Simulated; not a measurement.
# AlIn2N3: interstitial O

Aim: put interstitial O into a supercell of AlIn2N3 (Cmc2_1 host), relax it, and see where its spin, its levels and any extra charge sit.

Method: DFT PBE, scalar-relativistic, plane waves, PAW.

## (1) The starting structure

The structure is orthorhombic, space group Cmc2_1 (No. 36). The conventional cell has a = 10.296 Å, b = 5.926 Å, c = 5.500 Å, α = 90.00°, β = 90.00°, γ = 90.00°. Al (site symmetry m) has 4 N at 1.90 to 1.92 Å in its first shell of neighbours. In (site symmetry 1) is surrounded by 4 N at 2.18 to 2.20 Å. Around N (site symmetry 1) lie 1 Al at 1.90 Å and 3 In at 2.18 to 2.20 Å. N (site symmetry m) has 2 Al at 1.91 to 1.92 Å and 2 In at 2.19 Å in its first shell of neighbours.

Structure file:

```xyz
48
Lattice="5.1481 2.9629 5.5000 5.1481 -2.9629 -5.5000 -5.1481 8.8886 -5.5000" Properties=species:S:1:pos:R:3 pbc="T T T"
Al    0.0000    9.8294   -0.0593
Al    0.0000    3.9036   -5.5593
Al    0.0000    3.9036   -0.0593
Al    5.1481    0.9408   -0.0593
Al    0.0000    7.9479   -2.8093
Al    0.0000    2.0221   -2.8093
Al    5.1481    4.9850   -2.8093
Al    5.1481   -0.9408   -2.8093
In    1.6665    6.9542   -0.0708
In    1.6665    6.9542   -5.5709
In    1.6665    1.0285   -0.0708
In    6.8146    3.9913   -0.0708
In   -1.6665    6.9542   -5.5709
In    3.4816    3.9913   -5.5709
In    3.4816    3.9913   -0.0708
In    8.6297    1.0285   -0.0708
In    3.4816    7.8602   -2.8208
In   -1.6665    4.8973   -2.8208
In    3.4816    1.9344   -2.8208
In    3.4816    1.9344    2.6792
In    1.6665    4.8973   -8.3209
In    1.6665    4.8973   -2.8208
In    6.8146    1.9344   -2.8208
In    6.8146    1.9344    2.6792
N     1.5538    7.0045   -8.8791
N     1.5538    7.0045   -3.3790
N     6.7019    4.0417   -3.3790
N     1.5538    1.0788   -3.3790
N    -1.5538    7.0045   -8.8791
N    -1.5538    7.0045   -3.3790
N     3.5943    4.0417   -3.3790
N     3.5943    4.0417    2.1210
N     3.5943    7.8098   -0.6290
N     3.5943    7.8098   -6.1290
N     3.5943    1.8841   -0.6290
N     3.5943    1.8841   -6.1290
N    -3.5943    7.8098   -6.1290
N     1.5538    4.8470   -6.1290
N     1.5538    4.8470   -0.6290
N     6.7019    1.8841   -0.6290
N     0.0000    9.6670   -3.6451
N     0.0000    3.7413   -3.6451
N     5.1481    6.7041   -3.6451
N     5.1481    0.7784   -3.6451
N     0.0000    8.1102   -0.8950
N     0.0000    8.1102   -6.3951
N     0.0000    2.1845   -0.8950
N     5.1481    5.1474   -0.8950
```

The runs take a perfect supercell of 48 atoms; the defect goes to fractional position (0.833, 0.333, 0.167).

## (2) The perfect supercell

Input file input.yaml:

```yaml
crystal:
  lattice:
    - [5.148102, 2.962873, 5.500038]
    - [5.148102, -2.962873, -5.500038]
    - [-5.148102, 8.888619, -5.500038]
  atoms:
    - { symbol: Al, position: [0.826683, 0.005391, 0.832074] }
    - { symbol: Al, position: [0.076683, 0.505391, 0.582074] }
    - { symbol: Al, position: [0.326683, 0.005391, 0.332074] }
    - { symbol: Al, position: [0.576683, 0.505391, 0.082074] }
    - { symbol: Al, position: [0.542926, 0.255391, 0.798317] }
    - { symbol: Al, position: [0.042926, 0.255391, 0.298317] }
    - { symbol: Al, position: [0.792926, 0.755391, 0.548317] }
    - { symbol: Al, position: [0.292926, 0.755391, 0.048317] }
    - { symbol: In, position: [0.745415, 0.168294, 0.589999] }
    - { symbol: In, position: [0.495414, 0.668293, 0.839999] }
    - { symbol: In, position: [0.245414, 0.168293, 0.089999] }
    - { symbol: In, position: [0.995414, 0.668293, 0.339999] }
    - { symbol: In, position: [0.171707, 0.344586, 0.839999] }
    - { symbol: In, position: [0.421707, 0.844586, 0.589999] }
    - { symbol: In, position: [0.671707, 0.344586, 0.339999] }
    - { symbol: In, position: [0.921707, 0.844586, 0.089999] }
    - { symbol: In, position: [0.873148, 0.594586, 0.79144] }
    - { symbol: In, position: [0.123147, 0.094585, 0.54144] }
    - { symbol: In, position: [0.373148, 0.594586, 0.29144] }
    - { symbol: In, position: [0.623147, 0.094585, 0.04144] }
    - { symbol: In, position: [0.196855, 0.918293, 0.79144] }
    - { symbol: In, position: [0.446855, 0.418293, 0.54144] }
    - { symbol: In, position: [0.696855, 0.918293, 0.29144] }
    - { symbol: In, position: [0.946855, 0.418293, 0.04144] }
    - { symbol: "N", position: [0.338342, 0.958089, 0.994617] }
    - { symbol: "N", position: [0.588342, 0.458089, 0.744617] }
    - { symbol: "N", position: [0.838342, 0.958089, 0.494617] }
    - { symbol: "N", position: [0.088342, 0.458089, 0.244617] }
    - { symbol: "N", position: [0.036527, 0.656274, 0.994617] }
    - { symbol: "N", position: [0.286527, 0.156274, 0.744617] }
    - { symbol: "N", position: [0.536527, 0.656274, 0.494617] }
    - { symbol: "N", position: [0.786527, 0.156274, 0.244617] }
    - { symbol: "N", position: [0.979475, 0.406274, 0.687565] }
    - { symbol: "N", position: [0.729475, 0.906274, 0.937565] }
    - { symbol: "N", position: [0.479475, 0.406274, 0.187565] }
    - { symbol: "N", position: [0.229475, 0.906274, 0.437565] }
    - { symbol: "N", position: [0.031289, 0.208088, 0.937565] }
    - { symbol: "N", position: [0.28129, 0.708089, 0.687565] }
    - { symbol: "N", position: [0.53129, 0.208089, 0.437565] }
    - { symbol: "N", position: [0.78129, 0.708088, 0.187565] }
    - { symbol: "N", position: [0.649995, 0.331367, 0.981362] }
    - { symbol: "N", position: [0.149995, 0.331367, 0.481362] }
    - { symbol: "N", position: [0.899995, 0.831367, 0.731362] }
    - { symbol: "N", position: [0.399995, 0.831367, 0.231362] }
    - { symbol: "N", position: [0.643638, 0.081367, 0.725005] }
    - { symbol: "N", position: [0.393638, 0.581367, 0.975005] }
    - { symbol: "N", position: [0.143638, 0.081367, 0.225005] }
    - { symbol: "N", position: [0.893638, 0.581367, 0.475005] }
basis:
  ecutwfc: 420
  fft_grid_basis: typed
kpoints:
  mp_grid: { grid: [2, 2, 2] }
hamiltonian:
  xc: pbe
  pseudopotentials: { kind: paw }
scf:
  occupations: { method: gaussian, width: 0.05 }
output:
  forces: true
  stress: false
  eigenvalues: true
  bader: false
  write_density: true
  volumetric_format: npy
```

Command:

```
> dft run input.yaml --threads 4 --pin off --max-ram 10240MiB --backend cpu --events-out ev --progress --plain --runs-dir out
```

Log (excerpt; [...] marks lines left out):

```text
Warning: the atoms were moved onto the symmetric positions of the space group found under crystal.symmetry.tolerance 1.0e-5 (fractional; no operation is sought that the atoms, as they stand in a round, miss by more than twice it, and no atom is moved by as much as it), and the run uses [...]
Warning: RAYON_NUM_THREADS=4 ignored (pool sized by the plan → 4); use --threads N
[...]
Pseudopotentials: kind: paw
Pseudopotential: Al, paw, valence charge 3, recommended cutoff 420 eV (normal), Al.paw
Pseudopotential: In, paw, valence charge 13, recommended cutoff 420 eV (normal), In.paw
Pseudopotential: N, paw, valence charge 5, recommended cutoff 420 eV (normal), N.paw
Functional definition: PBE
[...]
Crystal: 48 atoms, lattice volume = 671.144 Å³
[...]
SCF iter   1: F=—  HF=-103099.158896 eV  |F-HF|=—  |Δ(HF+E_count)|=         —  Δρ=1.98e-3  dr2=3.20e-2  ethr=1.77e-3  ⟨swp⟩=6.0  Hψ=5126  notcnv=0  defer=46
[...]
SCF iter   6: F=-103099.160601 eV  HF=-103099.160601 eV  |F-HF|=3.14e-8  |Δ(HF+E_count)|=   6.96e-7  Δρ=2.76e-6  dr2=5.74e-8  ethr=2.84e-11  ⟨swp⟩=9.3  Hψ=4794  notcnv=0
[...]
SCF converged after 6 iterations
Free energy (F): -103099.160601 eV
[...]
E sigma→0 (E₀):  -103099.160601 eV
Fermi energy:    9.016190 eV
[...]
--- Forces (eV/Å), atoms counted from 1 ---
  atom   1  Al     0.00000000    -0.00038453     0.00138270
  atom   2  Al     0.00000000    -0.00038453     0.00138270
  atom   3  Al     0.00000000    -0.00038453     0.00138270
  atom   4  Al     0.00000000    -0.00038453     0.00138270
  atom   5  Al    -0.00000000    -0.00276113     0.00161379
  atom   6  Al    -0.00000000    -0.00276113     0.00161379
  atom   7  Al    -0.00000000    -0.00276113     0.00161379
  atom   8  Al    -0.00000000    -0.00276113     0.00161379
[...]
--- Band table (eV; the first three rows and the last of 6) ---
[...]
```

Wall time 4.6 s (4 threads of AMD EPYC 9R45 (Zen 5), shared host); peak memory 3.3 GiB.

## (3) Relaxing the defect cell

Atoms within 3.2 Å of the site are nudged at random by about 0.03 Å, and the nearest get small starting moments, so that symmetry and spin can break.

Input file input.yaml:

```yaml
crystal:
  lattice:
    - [5.148102, 2.962873, 5.500038]
    - [5.148102, -2.962873, -5.500038]
    - [-5.148102, 8.888619, -5.500038]
  atoms:
    - { symbol: Al, position: [0.826683, 0.005391, 0.832074] }
    - { symbol: Al, position: [0.076683, 0.505391, 0.582074] }
    - { symbol: Al, position: [0.326683, 0.005391, 0.332074] }
    - { symbol: Al, position: [0.5725348821, 0.5073577184, 0.0851533604] }
    - { symbol: Al, position: [0.542926, 0.255391, 0.798317] }
    - { symbol: Al, position: [0.0365740155, 0.2565421249, 0.2986919078], spin: 0.5 }
    - { symbol: Al, position: [0.792926, 0.755391, 0.548317] }
    - { symbol: Al, position: [0.292926, 0.755391, 0.048317] }
    - { symbol: In, position: [0.745415, 0.168294, 0.589999] }
    - { symbol: In, position: [0.495414, 0.668293, 0.839999] }
    - { symbol: In, position: [0.245414, 0.168293, 0.089999] }
    - { symbol: In, position: [0.9971664325, 0.6748642499, 0.3410723056] }
    - { symbol: In, position: [0.171707, 0.344586, 0.839999] }
    - { symbol: In, position: [0.421707, 0.844586, 0.589999] }
    - { symbol: In, position: [0.6681763285, 0.3464666929, 0.3342843596] }
    - { symbol: In, position: [0.921707, 0.844586, 0.089999] }
    - { symbol: In, position: [0.873148, 0.594586, 0.79144] }
    - { symbol: In, position: [0.123147, 0.094585, 0.54144] }
    - { symbol: In, position: [0.373148, 0.594586, 0.29144] }
    - { symbol: In, position: [0.6237318955, 0.0959649453, 0.0413073132], spin: 0.5 }
    - { symbol: In, position: [0.196855, 0.918293, 0.79144] }
    - { symbol: In, position: [0.446855, 0.418293, 0.54144] }
    - { symbol: In, position: [0.696855, 0.918293, 0.29144] }
    - { symbol: In, position: [0.9504718977, 0.4203579057, 0.0419103083], spin: 0.5 }
    - { symbol: "N", position: [0.338342, 0.958089, 0.994617] }
    - { symbol: "N", position: [0.588342, 0.458089, 0.744617] }
    - { symbol: "N", position: [0.838342, 0.958089, 0.494617] }
    - { symbol: "N", position: [0.0834643688, 0.4522578657, 0.2435867342], spin: 0.5 }
    - { symbol: "N", position: [0.036527, 0.656274, 0.994617] }
    - { symbol: "N", position: [0.286527, 0.156274, 0.744617] }
    - { symbol: "N", position: [0.536527, 0.656274, 0.494617] }
    - { symbol: "N", position: [0.7746853078, 0.1454170811, 0.2399516614], spin: 0.5 }
    - { symbol: "N", position: [0.979475, 0.406274, 0.687565] }
    - { symbol: "N", position: [0.729475, 0.906274, 0.937565] }
    - { symbol: "N", position: [0.4819184742, 0.4034270556, 0.1881130377] }
    - { symbol: "N", position: [0.229475, 0.906274, 0.437565] }
    - { symbol: "N", position: [0.031289, 0.208088, 0.937565] }
    - { symbol: "N", position: [0.28129, 0.708089, 0.687565] }
    - { symbol: "N", position: [0.53129, 0.208089, 0.437565] }
    - { symbol: "N", position: [0.7824458311, 0.7121999415, 0.1868583009] }
    - { symbol: "N", position: [0.6488621769, 0.3350193506, 0.9793615012], spin: 0.5 }
    - { symbol: "N", position: [0.149995, 0.331367, 0.481362] }
    - { symbol: "N", position: [0.899995, 0.831367, 0.731362] }
    - { symbol: "N", position: [0.399995, 0.831367, 0.231362] }
    - { symbol: "N", position: [0.643638, 0.081367, 0.725005] }
    - { symbol: "N", position: [0.393638, 0.581367, 0.975005] }
    - { symbol: "N", position: [0.143638, 0.081367, 0.225005] }
    - { symbol: "N", position: [0.893638, 0.581367, 0.475005] }
    - { symbol: O, position: [0.8312652603, 0.3294012723, 0.1618367465], spin: 0.5 }
magnetization:
  spin_polarized: true
basis:
  ecutwfc: 420
  fft_grid_basis: typed
kpoints:
  mp_grid: { grid: [2, 2, 2] }
hamiltonian:
  xc: pbe
  pseudopotentials: { kind: paw }
scf:
  occupations: { method: gaussian, width: 0.05 }
output:
  forces: true
  stress: false
  eigenvalues: false
  bader: false
  write_density: false
  volumetric_format: npy
  populations: true
relax:
  adjacent_minimum: "off"
  max_steps: 30
  f_tol: 0.05
```

Command:

```
> dft run input.yaml --threads 4 --pin off --max-ram 10240MiB --backend cpu --events-out ev --progress --plain --runs-dir out
```

Log:

```text
settings of this run that can trade accuracy for cost: output.eigenvalues: false. Do not mix this run's numbers with those of runs without the same settings; the input reference describes each key
Warning: RAYON_NUM_THREADS=4 ignored (pool sized by the plan → 4); use --threads N
Engine: dft, x86_64-unknown-linux-gnu
[... 4 set-up lines as earlier in the session ...]
Pseudopotential: O, paw, valence charge 6, recommended cutoff 420 eV (normal), O.paw
[... 1 set-up line as earlier in the session ...]
  parameter kappa = 0.804
  parameter beta = 0.06672455060314922
  exchange = pbe_x(kappa = kappa, mu = beta*pi^2/3)
  correlation = pbe_c(beta = beta)
Crystal: 49 atoms, lattice volume = 671.144 Å³
Basis set: ecut = 420 eV, 13103 PW (Γ), exchange–correlation on 120×120×160 points (8 copies of the dense FFT grid, shifted against one another)
Bands: 230, of which v1, the nominal top of the filled ones, is band 179 counted from 1 (178 counted from 0)
Symmetry: 1 space group operations
Space group: P1 (ITA 1), of the structure as read, at distance tolerance 8.8e-5 Å
Magnetic group: BNS 1.1 (UNI 1), of the structure as read, at distance tolerance 8.8e-5 Å
k-points: 8
Non-local potential: Al, projectors of the file, l = 0: 2, l = 1: 2, l = 2: 1
Non-local potential: In, projectors of the file, l = 0: 2, l = 1: 2, l = 2: 2, l = 3: 2
Non-local potential: N, projectors of the file, l = 0: 2, l = 1: 2, l = 2: 1
Non-local potential: O, projectors of the file, l = 0: 2, l = 1: 2, l = 2: 1
PAW form: soft (Blöchl's): semilocal exchange-correlation on the pseudo side does not see the compensation charge
PAW one-centre angular grid: Al, 110 points (default); XC on 64 Gauss nodes
PAW one-centre angular grid: In, 590 points (default); XC on 64 Gauss nodes
PAW one-centre angular grid: N, 110 points (default); XC on 64 Gauss nodes
PAW one-centre angular grid: O, 110 points (default); XC on 64 Gauss nodes
Initial density: superposition of atomic densities (chi_scale 0.1, normalization cell, long waves kept (reshape's long-wave potential 0.44 eV rms))
Starting moments: Σ|m| = 3.5 μB on 7 of 49 sites
Initial wavefunctions: pseudopotential atomic-orbital guess
Functional: x = pbe(κ = 0.804, μ = 0.2195149727645171), c = pbe(β = 0.06672455060314922)
SCF iter   1: F=—  HF=-103683.156589 eV  |F-HF|=—  |Δ(HF+E_count)|=         —  Δρ=5.87e-2 (↑5.87e-2 ↓5.82e-2)  dr2=1.48e2  dr2_m=6.61e-1  M=0.582 μB ∫|m|=0.927 μB  β_m=0.30  ethr=3.10e-3  ⟨swp⟩=6.0  Hψ=13825  notcnv=0  defer=61
preconditioner: auto → Kerker (q_TF=auto, 2.457 Å⁻¹)  [metal: Δε(μ)=0.021 eV  Ē_g=14.948 eV  σ=0.050 eV  W_gap=0.23  n_scr=172 (ndim 8)  ℏωp=27.1 eV  f_vac=0.000  D(μ)=7.64/eV (n_scr^D=32)]
spin=Collinear: Kerker preconditioning applied to the charge; magnetization (m = ρ↑ − ρ↓) channel mixes plain (no charge-response kernel on spin).
SCF iter   2: F=—  HF=-103666.281291 eV  |F-HF|=—  |Δ(HF+E_count)|=    1.69e1  Δρ=2.99e-2 (↑2.91e-2 ↓2.99e-2)  dr2=2.71e1  dr2_m=3.05e-1  M=1.117 μB ∫|m|=1.323 μB  β_m=0.30  ethr=3.10e-3  ⟨swp⟩=3.6  Hψ=7332  notcnv=0  defer=717
SCF iter   3: F=—  HF=-103661.839745 eV  |F-HF|=—  |Δ(HF+E_count)|=    4.44e0  Δρ=1.89e-2 (↑1.80e-2 ↓1.89e-2)  dr2=1.03e1  dr2_m=2.85e-1  M=1.674 μB ∫|m|=1.807 μB  β_m=0.30  ethr=3.10e-3  ⟨swp⟩=2.1  Hψ=7040  notcnv=0  defer=721
SCF iter   4: F=—  HF=-103660.164718 eV  |F-HF|=—  |Δ(HF+E_count)|=    1.68e0  Δρ=1.17e-2 (↑1.07e-2 ↓1.17e-2)  dr2=3.42e0  dr2_m=1.69e-1  M=1.750 μB ∫|m|=1.871 μB  β_m=0.30  ethr=2.87e-3  ⟨swp⟩=2.1  Hψ=4426  notcnv=0  defer=719
SCF iter   5: F=—  HF=-103659.811516 eV  |F-HF|=—  |Δ(HF+E_count)|=   3.53e-1  Δρ=5.77e-3 (↑5.77e-3 ↓4.69e-3)  dr2=1.03e0  dr2_m=8.59e-2  M=1.750 μB ∫|m|=1.873 μB  β_m=0.30  ethr=9.56e-4  ⟨swp⟩=2.1  Hψ=3318  notcnv=0  defer=721
[... 121 lines left out ...]
    - { symbol: In, position: [0.6234415374975072, 0.09462758561210638, 0.036868361519292625] }
    - { symbol: In, position: [0.1981136150443027, 0.91516446438017, 0.7899752443555643] }
    - { symbol: In, position: [0.445603520326546, 0.4171729787496124, 0.5387030473261679] }
    - { symbol: In, position: [0.6928620894068629, 0.9174875664753497, 0.2935443670321099] }
    - { symbol: In, position: [0.9419340905614578, 0.41322663953843664, 0.036783487420411334] }
    - { symbol: N, position: [0.3397882414526321, 0.9557417612716298, 0.993466359387702] }
    - { symbol: N, position: [0.5883433809951774, 0.4556145500564768, 0.7395172572331206] }
    - { symbol: N, position: [0.8381752158280278, 0.9565783309936642, 0.494415482137326] }
    - { symbol: N, position: [0.0956946357114245, 0.4532024464045714, 0.23979007723236367] }
    - { symbol: N, position: [0.037484490206627585, 0.6534973927746666, 0.9934401060827214] }
    - { symbol: N, position: [0.28366067174092224, 0.15094251971455033, 0.7395499291666335] }
    - { symbol: N, position: [0.5375059746984527, 0.6559910882365548, 0.4944046294987141] }
    - { symbol: N, position: [0.7863899039923143, 0.1434200586630309, 0.2397836510722759] }
    - { symbol: N, position: [0.98343931587535, 0.4031564597443359, 0.6891434295734844] }
    - { symbol: N, position: [0.729620056854128, 0.9040564897042629, 0.9351928886262724] }
    - { symbol: N, position: [0.46516748584453205, 0.4045134570934079, 0.18663708647804406] }
    - { symbol: N, position: [0.23055047210237634, 0.9042406637667912, 0.43682157968373886] }
    - { symbol: N, position: [0.030987529440916095, 0.2053820434377403, 0.9352416491225384] }
    - { symbol: N, position: [0.2857442400750388, 0.70546197788732, 0.6891434866709325] }
    - { symbol: N, position: [0.5323819878362346, 0.20598325596903155, 0.4368147256509352] }
    - { symbol: N, position: [0.7818000043390947, 0.7215721247448461, 0.18650375361335925] }
    - { symbol: N, position: [0.6431533142913237, 0.323493982949324, 0.9668384195492801] }
    - { symbol: N, position: [0.14873629911470346, 0.3298668384008707, 0.47885832116993804] }
    - { symbol: N, position: [0.9022839000645118, 0.8302693101263909, 0.7327788750427607] }
    - { symbol: N, position: [0.39881950069198024, 0.8307791849330459, 0.22995816819032455] }
    - { symbol: N, position: [0.6434274674827156, 0.07682867713152189, 0.7205299079105801] }
    - { symbol: N, position: [0.399801013969809, 0.5772527508165626, 0.9772643337737702] }
    - { symbol: N, position: [0.14487114331002335, 0.07862376855511154, 0.22360920776340504] }
    - { symbol: N, position: [0.8985408789940041, 0.5842431570156364, 0.48309076222883723] }
    - { symbol: O, position: [0.7767624056107763, 0.43440174139042187, 0.2113386069795389] }
--- Löwdin populations: 49 sites ---
  site symbol       q [e]    m [muB]
     0     Al      1.9590    -0.0000
     1     Al      1.9680    -0.0000
     2     Al      1.9578    -0.0000
     3     Al      1.9531     0.0000
     4     Al      1.9613     0.0000
     5     Al      1.9532    -0.0000
     6     Al      1.9627    -0.0000
     7     Al      1.9612    -0.0000
     8     In     12.0964     0.0000
     9     In     12.1010    -0.0000
    10     In     12.0991    -0.0000
    11     In     12.0386    -0.0000
    12     In     12.1012    -0.0000
    13     In     12.0963    -0.0000
    14     In     12.0386    -0.0000
    15     In     12.0988    -0.0000
    16     In     12.0965    -0.0000
    17     In     12.0993    -0.0000
    18     In     12.0964    -0.0000
    19     In     12.0811     0.0000
    20     In     12.0965    -0.0000
    21     In     12.0992    -0.0000
    22     In     12.0958    -0.0000
    23     In     12.0813    -0.0000
    24      N      5.8812     0.0000
    25      N      5.8851    -0.0000
    26      N      5.8861    -0.0000
    27      N      5.8002     0.0000
    28      N      5.8812    -0.0000
    29      N      5.8851    -0.0000
    30      N      5.8861    -0.0000
    31      N      5.8007     0.0000
    32      N      5.8857     0.0000
    33      N      5.8860     0.0000
    34      N      5.7896     0.0000
    35      N      5.8772     0.0000
    36      N      5.8860    -0.0000
    37      N      5.8858     0.0000
    38      N      5.8772     0.0000
    39      N      5.7896     0.0000
    40      N      5.9118    -0.0000
    41      N      5.9187     0.0000
    42      N      5.9263     0.0000
    43      N      5.9266     0.0000
    44      N      5.9253     0.0000
    45      N      5.9008     0.0000
    46      N      5.9302     0.0000
    47      N      5.9390     0.0000
    48      O      6.5552    -0.0000
  spilling = 0.003326 (of n_electrons = 358.000000)
settings of this run that can trade accuracy for cost: output.eigenvalues: false. Do not mix this run's numbers with those of runs without the same settings; the input reference describes each key
```

Run time: 2.8 min. Hardware: 4 threads of AMD EPYC 9R45 (Zen 5), shared host; peak memory 4.3 GiB.

| step | energy from step 1 (eV) | largest force component (eV/Å) |
| --- | --- | --- |
| 1 | 0.000 | 3.153 |
| 2 | -1.103 | 1.668 |
| 3 | -1.350 | 0.285 |
| 4 | -1.390 | 0.225 |
| 5 | -1.459 | 0.319 |
| 6 | -1.555 | 0.416 |
| 7 | -1.798 | 0.595 |
| 8 | -1.901 | 0.449 |
| 9 | -1.880 | 0.855 |
| 10 | -1.948 | 0.245 |
| 11 | -1.955 | 0.046 |
| 12 | -1.955 | 0.046 |

(Continued in part 2 of 4.)
